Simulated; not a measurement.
# Rb4As: a trial structure relaxed, part 3 of 3

The task: take a trial cell of Rb4As to zero force and stress.

DFT PBE, scalar-relativistic, plane waves, PAW. Earlier steps stand in the parts before.

**4. Full relaxation**

The end of the coarse run is made exact in the group found at a tolerance of 0.06 Å and reduced to its primitive cell.

input.yaml reads:

```yaml
crystal:
  lattice:
    - [6.8875319069, 0.0, 0.0]
    - [0.0, 6.8875319069, 0.0]
    - [0.0, 0.0, 6.8875319069]
  atoms:
    - { symbol: Rb, position: [0.5, 0.0, 0.0] }
    - { symbol: Rb, position: [0.0, 0.5, 0.0] }
    - { symbol: Rb, position: [0.0, 0.0, 0.5] }
    - { symbol: Rb, position: [0.5, 0.5, 0.5] }
    - { symbol: As, position: [0.0, 0.0, 0.0] }
basis:
  ecutwfc: 420
kpoints:
  mp_grid: { grid: [6, 6, 6] }
hamiltonian:
  xc: pbe
scf:
  occupations: { method: gaussian, width: 0.1 }
output:
  forces: true
  stress: true
  eigenvalues: true
  write_density: true
  write_potential: true
  elf: true
  volumetric_format: npy
relax:
  adjacent_minimum: "off"
  f_tol: 0.01
  max_steps: 80
  cell: { stress_tol: 0.05 }
```

The run is started by

```sh
> dft run input.yaml --threads 1 --pin off --max-ram 2048MiB --backend cpu --events-out ev --progress --plain --runs-dir out
```

Output:

```text
Warning: RAYON_NUM_THREADS=1 ignored (pool sized by the plan → 1); use --threads N
Engine: dft, aarch64-unknown-linux-gnu
Pseudopotentials: kind: paw
Pseudopotential: Rb, paw, valence charge 9, recommended cutoff 420 eV (normal), Rb.paw
Pseudopotential: As, paw, valence charge 15, recommended cutoff 420 eV (normal), As.paw
Functional definition: PBE
  parameter kappa = 0.804
  parameter beta = 0.06672455060314922
  exchange = pbe_x(kappa = kappa, mu = beta*pi^2/3)
  correlation = pbe_c(beta = beta)
Crystal: 5 atoms, lattice volume = 326.731 Å³
Basis set: ecut = 420 eV, 6403 PW (Γ), exchange–correlation on 96×96×96 points (8 copies of the dense FFT grid, shifted against one another)
Bands: 31, of which v1, the nominal top of the filled ones, is band 26 counted from 1 (25 counted from 0)
Symmetry: 48 space group operations
Space group: Pm-3m (ITA 221), of the structure as read, at distance tolerance 6.9e-5 Å
k-points: 20 of 216
Non-local potential: Rb, projectors of the file, l = 0: 3, l = 1: 2, l = 2: 2
Non-local potential: As, projectors of the file, l = 0: 2, l = 1: 2, l = 2: 3, l = 3: 1
PAW form: soft (Blöchl's): semilocal exchange-correlation on the pseudo side does not see the compensation charge
PAW one-centre angular grid: Rb, 110 points (default); XC on 64 Gauss nodes
PAW one-centre angular grid: As, 590 points (default); XC on 64 Gauss nodes
Initial density: superposition of atomic densities (neutral atoms: chi_scale 0, normalization atom), corrected by the library's trained network
Initial wavefunctions: pseudopotential atomic-orbital guess
Functional: x = pbe(κ = 0.804, μ = 0.2195149727645171), c = pbe(β = 0.06672455060314922)
SCF iter   1: F=—  HF=-17926.044949 eV  |F-HF|=—  |Δ(HF+E_count)|=         —  Δρ=2.33e-3  dr2=1.31e-1  ethr=1.77e-3  ⟨swp⟩=9.4  Hψ=2756  notcnv=0
preconditioner: auto → Kerker (q_TF=auto, 2.002 Å⁻¹)  [metal: Δε(μ)=0.025 eV  Ē_g=2.165 eV  σ=0.100 eV  W_gap=0.14  n_scr=32 (ndim 8)  ℏωp=5.4 eV  f_vac=0.000  D(μ)=6.02/eV (n_scr^D=32)]
SCF iter   2: F=—  HF=-17926.033352 eV  |F-HF|=—  |Δ(HF+E_count)|=   1.16e-2  Δρ=8.73e-4  dr2=1.81e-2  ethr=2.56e-4  ⟨swp⟩=1.4  Hψ=794  notcnv=0
SCF iter   3: F=—  HF=-17926.032505 eV  |F-HF|=—  |Δ(HF+E_count)|=   8.46e-4  Δρ=6.21e-4  dr2=8.72e-3  ethr=3.56e-5  ⟨swp⟩=1.1  Hψ=604  notcnv=0
SCF iter   4: F=—  HF=-17926.031875 eV  |F-HF|=—  |Δ(HF+E_count)|=   6.30e-4  Δρ=3.21e-4  dr2=1.59e-3  ethr=1.71e-5  ⟨swp⟩=2.1  Hψ=810  notcnv=0
SCF iter   5: F=—  HF=-17926.031462 eV  |F-HF|=—  |Δ(HF+E_count)|=   4.13e-4  Δρ=1.68e-4  dr2=1.46e-4  ethr=3.12e-6  ⟨swp⟩=2.0  Hψ=1121  notcnv=0
SCF iter   6: F=—  HF=-17926.031483 eV  |F-HF|=—  |Δ(HF+E_count)|=   2.10e-5  Δρ=6.85e-5  dr2=7.11e-5  ethr=2.86e-7  ⟨swp⟩=2.0  Hψ=944  notcnv=0
SCF iter   7: F=—  HF=-17926.031530 eV  |F-HF|=—  |Δ(HF+E_count)|=   4.75e-5  Δρ=1.68e-5  dr2=3.43e-6  ethr=1.39e-7  ⟨swp⟩=2.0  Hψ=666  notcnv=0  defer=2
SCF iter   8: F=—  HF=-17926.031530 eV  |F-HF|=—  |Δ(HF+E_count)|=   2.75e-7  Δρ=5.17e-6  dr2=2.61e-7  ethr=6.72e-9  ⟨swp⟩=2.0  Hψ=667  notcnv=0  defer=3
SCF iter   9: F=-17926.031530 eV  HF=-17926.031530 eV  |F-HF|=1.12e-8  |Δ(HF+E_count)|=   5.32e-8  Δρ=1.74e-6  dr2=3.03e-8  ethr=1.96e-10  ⟨swp⟩=15.3  Hψ=5098  notcnv=0
SCF 1 converged in 9 iterations: F = -17926.031530 eV  dr2 = 3.03e-8
relax step   1: F+E_penalty+E_count = -17926.03153024 eV  Δ(F+E_penalty+E_count) = +0.000e0 eV  max|allowed force component| = 5.601e-30 eV/Å  Δτ_max = 0.0000 Å  P = +0.243 GPa  Ω = 326.731 Å³  (9 SCF iters, dr2 threshold 1.00e-7 eV, accepted)
Crystal: 5 atoms, lattice volume = 329.228 Å³
Basis set: ecut = 420 eV, 6451 PW (Γ), exchange–correlation on 96×96×96 points (8 copies of the dense FFT grid, shifted against one another)
Initial density: handed on by an earlier stage of this run
Initial wavefunctions: those handed on with the density
iter 1 solved again at ethr=2.89e-7 eV; its pass at ethr=3.10e-3 eV (dr2=1.47e-4 eV) is discarded
SCF iter   1: F=—  HF=-17926.034847 eV  |F-HF|=—  |Δ(HF+E_count)|=         —  Δρ=1.27e-4  dr2=9.22e-5  ethr=2.89e-7  ⟨swp⟩=3.2  Hψ=3460  notcnv=0
preconditioner: auto → Kerker (q_TF=auto, 1.999 Å⁻¹)  [metal: Δε(μ)=0.006 eV  Ē_g=2.079 eV  σ=0.100 eV  W_gap=0.03  n_scr=32 (ndim 8)  ℏωp=5.4 eV  f_vac=0.000  D(μ)=7.90/eV (n_scr^D=56)]
SCF iter   2: F=—  HF=-17926.034872 eV  |F-HF|=—  |Δ(HF+E_count)|=   2.51e-5  Δρ=6.64e-5  dr2=6.48e-5  ethr=1.81e-7  ⟨swp⟩=2.0  Hψ=709  notcnv=0
SCF iter   3: F=—  HF=-17926.034865 eV  |F-HF|=—  |Δ(HF+E_count)|=   7.64e-6  Δρ=4.19e-5  dr2=2.66e-5  ethr=1.27e-7  ⟨swp⟩=1.0  Hψ=620  notcnv=0
SCF iter   4: F=—  HF=-17926.034860 eV  |F-HF|=—  |Δ(HF+E_count)|=   4.97e-6  Δρ=1.58e-5  dr2=3.28e-6  ethr=5.22e-8  ⟨swp⟩=2.0  Hψ=1135  notcnv=0
SCF iter   5: F=—  HF=-17926.034859 eV  |F-HF|=—  |Δ(HF+E_count)|=   5.85e-7  Δρ=8.16e-6  dr2=7.76e-7  ethr=6.42e-9  ⟨swp⟩=2.0  Hψ=1124  notcnv=0
SCF iter   6: F=-17926.034859 eV  HF=-17926.034859 eV  |F-HF|=1.43e-8  |Δ(HF+E_count)|=   5.42e-8  Δρ=2.43e-6  dr2=4.81e-8  ethr=2.90e-10  ⟨swp⟩=9.0  Hψ=4569  notcnv=0
SCF 2 converged in 6 iterations: F = -17926.034859 eV  dr2 = 4.81e-8
relax step   2: F+E_penalty+E_count = -17926.03485914 eV  Δ(F+E_penalty+E_count) = -3.329e-3 eV  max|allowed force component| = 5.299e-30 eV/Å  Δτ_max = 0.0000 Å  P = +0.188 GPa  Ω = 329.228 Å³  energy of the carried Pulay correction = -2.582e-5 eV  (6 SCF iters, dr2 threshold 1.48e-7 eV, accepted)
Crystal: 5 atoms, lattice volume = 337.938 Å³
Basis set: ecut = 420 eV, 6619 PW (Γ), exchange–correlation on 96×96×96 points (8 copies of the dense FFT grid, shifted against one another)
iter 1 solved again at ethr=2.22e-6 eV; its pass at ethr=3.10e-3 eV (dr2=1.13e-3 eV) is discarded
SCF iter   1: F=—  HF=-17926.040304 eV  |F-HF|=—  |Δ(HF+E_count)|=         —  Δρ=4.44e-4  dr2=1.21e-3  ethr=2.22e-6  ⟨swp⟩=3.0  Hψ=3556  notcnv=0
preconditioner: auto → Kerker (q_TF=auto, 1.991 Å⁻¹)  [metal: Δε(μ)=0.023 eV  Ē_g=2.060 eV  σ=0.100 eV  W_gap=0.13  n_scr=32 (ndim 8)  ℏωp=5.3 eV  f_vac=0.000  D(μ)=7.86/eV (n_scr^D=56)]
SCF iter   2: F=—  HF=-17926.040120 eV  |F-HF|=—  |Δ(HF+E_count)|=   1.84e-4  Δρ=2.25e-4  dr2=8.05e-4  ethr=2.22e-6  ⟨swp⟩=2.0  Hψ=709  notcnv=0
SCF iter   3: F=—  HF=-17926.040032 eV  |F-HF|=—  |Δ(HF+E_count)|=   8.77e-5  Δρ=1.49e-4  dr2=3.58e-4  ethr=1.58e-6  ⟨swp⟩=1.0  Hψ=620  notcnv=0
SCF iter   4: F=—  HF=-17926.039973 eV  |F-HF|=—  |Δ(HF+E_count)|=   5.88e-5  Δρ=5.69e-5  dr2=4.70e-5  ethr=7.03e-7  ⟨swp⟩=2.0  Hψ=1135  notcnv=0
SCF iter   5: F=—  HF=-17926.040018 eV  |F-HF|=—  |Δ(HF+E_count)|=   4.49e-5  Δρ=3.20e-5  dr2=1.13e-5  ethr=9.21e-8  ⟨swp⟩=2.0  Hψ=1120  notcnv=0
SCF iter   6: F=—  HF=-17926.040018 eV  |F-HF|=—  |Δ(HF+E_count)|=   7.15e-7  Δρ=8.79e-6  dr2=6.87e-7  ethr=2.21e-8  ⟨swp⟩=2.0  Hψ=695  notcnv=0
SCF iter   7: F=—  HF=-17926.040018 eV  |F-HF|=—  |Δ(HF+E_count)|=   2.38e-7  Δρ=3.26e-6  dr2=1.11e-7  ethr=1.35e-9  ⟨swp⟩=2.0  Hψ=1138  notcnv=0
SCF iter   8: F=-17926.040018 eV  HF=-17926.040018 eV  |F-HF|=3.87e-9  |Δ(HF+E_count)|=   5.56e-8  Δρ=7.85e-7  dr2=4.66e-9  ethr=1.73e-10  ⟨swp⟩=10.9  Hψ=4312  notcnv=0
SCF 3 converged in 8 iterations: F = -17926.040018 eV  dr2 = 4.66e-9
relax step   3: F+E_penalty+E_count = -17926.04001782 eV  Δ(F+E_penalty+E_count) = -5.159e-3 eV  max|allowed force component| = 6.264e-29 eV/Å  Δτ_max = 0.0000 Å  P = +0.009 GPa  Ω = 337.938 Å³  energy of the carried Pulay correction = -1.144e-4 eV  (8 SCF iters, dr2 threshold 8.81e-8 eV, accepted)
Initial wavefunctions: pseudopotential atomic-orbital guess (no wavefunctions were taken with the density)
iter 1 solved again at ethr=3.08e-7 eV; its pass at ethr=3.10e-3 eV (dr2=1.57e-4 eV) is discarded
SCF iter   1: F=—  HF=-17926.039902 eV  |F-HF|=—  |Δ(HF+E_count)|=         —  Δρ=1.02e-5  dr2=3.78e-8  ethr=3.08e-7  ⟨swp⟩=3.8  Hψ=4639  notcnv=0
eigensolver tolerance schedule: the retry pair's looser diagonalisation over-reported the residual by 4150.48 of it (diagonalisation noise at 0.70 of the residual, at the tolerance the schedule requests for it); recorded, not acted on — ethr = c·dr2/N_el stays at c = 1.0e-1
preconditioner: auto → Kerker (q_TF=auto, 1.991 Å⁻¹)  [metal: Δε(μ)=0.024 eV  Ē_g=2.060 eV  σ=0.100 eV  W_gap=0.13  n_scr=32 (ndim 8)  ℏωp=5.3 eV  f_vac=0.000  D(μ)=7.83/eV (n_scr^D=56)]
SCF iter   2: F=—  HF=-17926.040142 eV  |F-HF|=—  |Δ(HF+E_count)|=   2.40e-4  Δρ=5.88e-6  dr2=5.22e-8  ethr=7.41e-11  ⟨swp⟩=3.4  Hψ=1534  notcnv=0
SCF iter   3: F=—  HF=-17926.040144 eV  |F-HF|=—  |Δ(HF+E_count)|=   1.92e-6  Δρ=2.73e-6  dr2=9.55e-9  ethr=7.41e-11  ⟨swp⟩=2.0  Hψ=713  notcnv=0
SCF iter   4: F=—  HF=-17926.040144 eV  |F-HF|=—  |Δ(HF+E_count)|=   3.68e-7  Δρ=6.97e-7  dr2=1.07e-9  ethr=1.87e-11  ⟨swp⟩=2.0  Hψ=711  notcnv=0
SCF iter   5: F=—  HF=-17926.040144 eV  |F-HF|=—  |Δ(HF+E_count)|=   1.20e-8  Δρ=1.62e-7  dr2=3.66e-10  ethr=2.10e-12  ⟨swp⟩=2.0  Hψ=715  notcnv=0
SCF iter   6: F=-17926.040144 eV  HF=-17926.040144 eV  |F-HF|=3.64e-12  |Δ(HF+E_count)|=  4.44e-10  Δρ=6.34e-8  dr2=2.74e-11  ethr=1.00e-12  ⟨swp⟩=5.6  Hψ=3289  notcnv=0
SCF 4 converged in 6 iterations: F = -17926.040144 eV  dr2 = 2.74e-11
relax step   4: F+E_penalty+E_count = -17926.04014403 eV  Δ(F+E_penalty+E_count) = -1.262e-4 eV  max|allowed force component| = 5.622e-29 eV/Å  Δτ_max = 0.0000 Å  P = +0.010 GPa  Ω = 337.938 Å³  stress off target by 9.65e-3 GPa  SCF on the basis re-selected at this cell (its energy is not comparable with the rows above)  (6 SCF iters)
basis re-selected at this cell: Δ(F+E_penalty+E_count) = -1.262e-4 eV, ΔP = +0.000 GPa vs the last step (what re-selecting the basis moved, of the pressure what is left beyond the Pulay correction that the steps carried, after the strain that the cell walked since its last selection, with what the two solves' SCF thresholds leave and, on support functions, any second-order correction that the steps lacked; it is no measure of the basis error at this ecutwfc). This SCF's stress stands 9.65e-3 GPa from its target on what of the cell is left free (relax.cell.stress_tol is 5.00e-2 GPa) and its largest allowed force component is 5.62e-29 eV/Å (relax.f_tol is 1.00e-2 eV/Å): within both
SCF converged after 6 iterations
Free energy (F): -17926.040144 eV
Harris-Foulkes:  -17926.040144 eV  (|F-HF|=3.64e-12)
Internal energy: -17926.000976 eV  (E = F + TS)
E sigma→0 (E₀):  -17926.020560 eV
Entropy (-TS):   -0.039168 eV (-7.834 meV/atom)
Fermi energy:    2.572157 eV
--- Per-component energies (eV) ---
  E_band       = -751.413324
  E_kinetic    = 868.473970
  E_local      = -5720.742529  (includes V_loc(G=0)·N_el)
  E_nonlocal   = 23.067725
  E_hartree    = 2307.829051
  E_xc         = -598.079074
  E_vxc        = -622.244066  (∫ρ·V_xc dr)
  E_paw        = -12307.049208  (= ΣΔE_a)
  E_vpaw       = 84.373390  (= ΣTr[D̂ρ^β])
  E_aug_tail   = 0.000004  (compensation charges beyond the density's cutoff)
  E_ewald      = -2499.500915
  E_smearing   = -0.039168  (= −TS)
  E_closure    = -0.000000  (closes the sum)
  Σ components = -17926.040144   (vs F -17926.040144, Δ=0.00e0)
--- Forces (eV/Å), atoms counted from 1 ---
  atom   1  Rb     0.00000000    -0.00000000    -0.00000000
  atom   2  Rb    -0.00000000    -0.00000000     0.00000000
  atom   3  Rb     0.00000000    -0.00000000     0.00000000
  atom   4  Rb     0.00000000     0.00000000    -0.00000000
  atom   5  As     0.00000000    -0.00000000     0.00000000
  max |Σ_I F_I| component: 3.50e-29 eV/Å
--- Stress (GPa, compression-positive) ---
        0.009654       0.000000      -0.000000
        0.000000       0.009654       0.000000
       -0.000000       0.000000       0.009654
  P = ⅓ Tr σ = 0.0097 GPa (0.097 kbar)
--- Band table (eV; the first three rows and the last of 20) ---
  k-point 0: bands = ["-31.4348", "-31.4348", "-31.4315", "-31.4315", "-31.4315", "-26.7711", "-25.2510", "-25.2449", "-25.2449", "-10.8505", "-10.8505", "-10.8505", "-9.4634", "-9.4634", "-9.4634", "-9.4416", "-9.4416", "-9.4416", "-9.2025", "-9.2025", "-9.2025", "-6.1492", "1.2662", "2.4460", "2.4460", "2.4460", "3.5239", "3.5239", "4.7931", "4.7931", "4.7931"]
  k-point 1: bands = ["-31.4348", "-31.4348", "-31.4315", "-31.4315", "-31.4315", "-26.7711", "-25.2506", "-25.2453", "-25.2449", "-10.8506", "-10.8504", "-10.8504", "-9.4624", "-9.4616", "-9.4616", "-9.4426", "-9.4426", "-9.4420", "-9.2136", "-9.2035", "-9.2035", "-6.1201", "1.3137", "2.3175", "2.4328", "2.4328", "3.5154", "3.6182", "4.7326", "4.7326", "4.8643"]
  k-point 2: bands = ["-31.4348", "-31.4348", "-31.4315", "-31.4315", "-31.4315", "-26.7711", "-25.2497", "-25.2462", "-25.2449", "-10.8507", "-10.8501", "-10.8501", "-9.4601", "-9.4571", "-9.4571", "-9.4454", "-9.4454", "-9.4427", "-9.2360", "-9.2056", "-9.2056", "-6.0615", "1.3553", "2.2776", "2.4070", "2.4070", "3.1713", "3.8540", "4.6451", "4.6451", "5.0682"]
  k-point 19: bands = ["-31.4348", "-31.4348", "-31.4315", "-31.4315", "-31.4315", "-26.7711", "-25.2469", "-25.2469", "-25.2469", "-10.8519", "-10.8519", "-10.8519", "-9.4852", "-9.4852", "-9.4852", "-9.4128", "-9.4128", "-9.4128", "-9.4051", "-9.1600", "-9.1600", "-5.8147", "1.6215", "1.6215", "1.6215", "2.8792", "3.6467", "3.6467", "3.6467", "4.4302", "4.4302"]
--- Relaxed structure (3 steps of the walk, 3 accepted, 1 SCFs on fresh bases) ---
  F+E_penalty+E_count = -17926.04014403 eV   max|allowed force component| = 5.622e-29 eV/Å   (the final SCF, on the basis selected at the relaxed cell)
  cell:  # Å, volume = 337.9375 Å³
    - [6.96539062992307, 2.5578757073892976e-34, -1.2839532962581572e-34]
    - [7.693688892421926e-34, 6.96539062992307, 0.0]
    - [3.851859888774472e-34, 0.0, 6.96539062992307]
  atoms:
    - { symbol: Rb, position: [0.5000000000000001, -2.9127662161072007e-37, 2.9127662167832365e-37] }
    - { symbol: Rb, position: [-3.262298162384118e-36, 0.5000000000000001, -1.4563831085103042e-37] }
    - { symbol: Rb, position: [-9.32085189213553e-37, 3.8783469860383053e-47, 0.5000000000000001] }
    - { symbol: Rb, position: [0.5000000000000001, 0.5000000000000001, 0.5000000000000001] }
    - { symbol: As, position: [1.3981277840057728e-36, -5.825532433195611e-37, -4.369149324835778e-37] }
```

Wall time 47 s (1 thread of Arm Neoverse V2, shared host); peak memory 0.55 GiB.

Relaxation path:

| step | E - E(step 1) (eV/cell) | largest force component (eV/Å) | pressure (GPa) | volume (Å³) |
| --- | --- | --- | --- | --- |
| 1 | 0.0000 | 0.0000 | 0.24 | 326.73 |
| 2 | -0.0033 | 0.0000 | 0.19 | 329.23 |
| 3 | -0.0085 | 0.0000 | 0.01 | 337.94 |
| 4 | -0.0086 | 0.0000 | 0.01 | 337.94 |

Step 1 is the start. Step 4 repeats the geometry before it on a plane-wave basis chosen anew for that cell, so its energy need not be comparable with the rows above.

|  | before | after | change |
| --- | --- | --- | --- |
| a (Å) | 6.888 | 6.965 | +1.1 % |
| b (Å) | 6.888 | 6.965 | +1.1 % |
| c (Å) | 6.888 | 6.965 | +1.1 % |
| volume (Å³/atom) | 65.35 | 67.59 | +3.4 % |
| shortest distance (Å) | 3.444 | 3.483 | +1.1 % |
| space group (0.01 Å) | Pm-3m | Pm-3m | same |

Forces and stress were held to the start's 48 operations: a distortion of lower symmetry was not tested.

Density in a lattice plane of the grid's cell (edges 6.97 and 6.97 Å, at 0.000 of the third edge), which holds Rb and As.

Ten even steps from ' ' (0.01 e/Å³) to '@' (33.84 e/Å³):
```
==::                                          ::
                                                
                                                
                                                
                                                
                                                
                                                
                                                
                                                
                                                
                                                
                                                
                                                
                                                
                                                
                                                
                                                
                                                
==::                                          ::
@@++..                                      ..++
```
Columns run along the first of these edges and rows up along the second, over one cell in 24 and 20 even steps from the bottom left corner. Atoms in the plane (fractional): Rb at (0.50, 0.00), Rb at (1.00, 0.50), As at (0.00, 1.00).

ELF in the same plane.

Ten even steps from '0' (0.01) to '9' (0.87):
```
236786105997479950168763
677886203899999830268877
788876200479997400267888
777665200023432000256677
111222210000000001222211
110000010000000001000001
876310000100000100001367
999841000112221100014899
479972000122222100027997
039983000123332100038993
479972000122222100027997
999841000112221100014899
876310000100000100001367
110000010000000001000001
111222210000000001222211
777665200023432000256677
788876200479997400267888
677886203899999830268877
236786105997479950168763
325786116992029961168752
```
Columns run along the first of these edges and rows up along the second, over one cell in 24 and 20 even steps from the bottom left corner. Atoms in the plane (fractional): Rb at (0.50, 0.00), Rb at (1.00, 0.50), As at (0.00, 1.00).

Both are smooth fields of the valence electrons: close to the nuclei they are not physical.

Outside the cores ELF peaks at 0.74 beside As, off the lines to its neighbours, 1.3 Å from As.

**5. Summary of results**

This closing draws on all 3 parts. Changes of volume or cell count from the first structure of part 1.

| quantity | value |
| --- | --- |
| symmetry at the end (tolerance 0.05 Å) | space group Pm-3m (No. 221) |
| conventional cell | a = 6.965 Å, b = 6.965 Å, c = 6.965 Å, α = 90.00°, β = 90.00°, γ = 90.00° |
| volume | 67.59 Å³/atom |
| energy over the elements | -0.10 eV/atom |
| gap on the mesh | none (metal) |

What this shows: The space group Pm-3m (No. 221) is kept, and the volume per atom grows by 77.1 % from the first guess. A negative formation energy is needed for stability but isn't enough; other structures and compounds were not set against it here. No finished test with a distortion of lower symmetry is shown, so the end may be a saddle point.
